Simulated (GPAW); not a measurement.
NaAlO3:

```
Al Na O
1.0
     3.75438    0.00000    0.00000
     0.00000    3.75438    0.00000
     0.00000    0.00000    3.75438
Al Na O
1 1 3
Cartesian
  1.8772 1.8772 1.8772
  0.0000 0.0000 0.0000
  0.0000 1.8772 1.8772
  1.8772 0.0000 1.8772
  1.8772 1.8772 0.0000
```

The cell comes from a database or a generator and needn't be the stable form of this composition.

| Quantity | Value |
| --- | --- |
| Program | GPAW 26.7.0 |
| Task | relaxation of cell and atoms |
| Functional | PBEsol |
| Dispersion | D3 |
| Potentials or basis | PAW data sets generated in the run's folder for this functional |
| Cutoff | 800 eV |
| Basis | pw |
| k mesh | 7 × 7 × 7 |
| Occupations | fermi-dirac, width 0.05 eV |
| Spin | no spin polarisation |

At the start: pressure -4.8 GPa; volume 10.58 Å³/atom.

Question: How do energy, volume and symmetry change on relaxing?

Answer: Over 3 steps the energy falls by 5.8 meV/atom and the volume is 10.18 Å³/atom (-3.8 %); space group Pm-3m (No. 221, to 0.05 Å).

The path:
| step | energy change (eV) | largest force (eV/Å) | pressure (GPa) | volume (Å³) |
| --- | --- | --- | --- | --- |
| 1 | 0.0000 | 0.0000 | -4.78 | 52.92 |
| 2 | -0.0041 | 0.0000 | -4.46 | 52.78 |
| 3 | -0.0288 | 0.0000 | 0.19 | 50.90 |

Final structure:
```
Al Na O
1.0
     3.70607    0.00000    0.00000
     0.00000    3.70607    0.00000
     0.00000    0.00000    3.70607
Al Na O
1 1 3
Direct
  0.50000 0.50000 0.50000
  0.00000 0.00000 0.00000
  0.00000 0.50000 0.50000
  0.50000 0.00000 0.50000
  0.50000 0.50000 0.00000
```

Caveat: the real-space grid changes only in steps as the cell moves; pairwise dispersion overbinds metals, which lowers pressure and volume.

The PBEsol+D3 cell relaxation behind this (5 atoms in its input) took 51 s of wall time on one thread of Arm Neoverse V2. The host was shared with other jobs, which can slow a run.
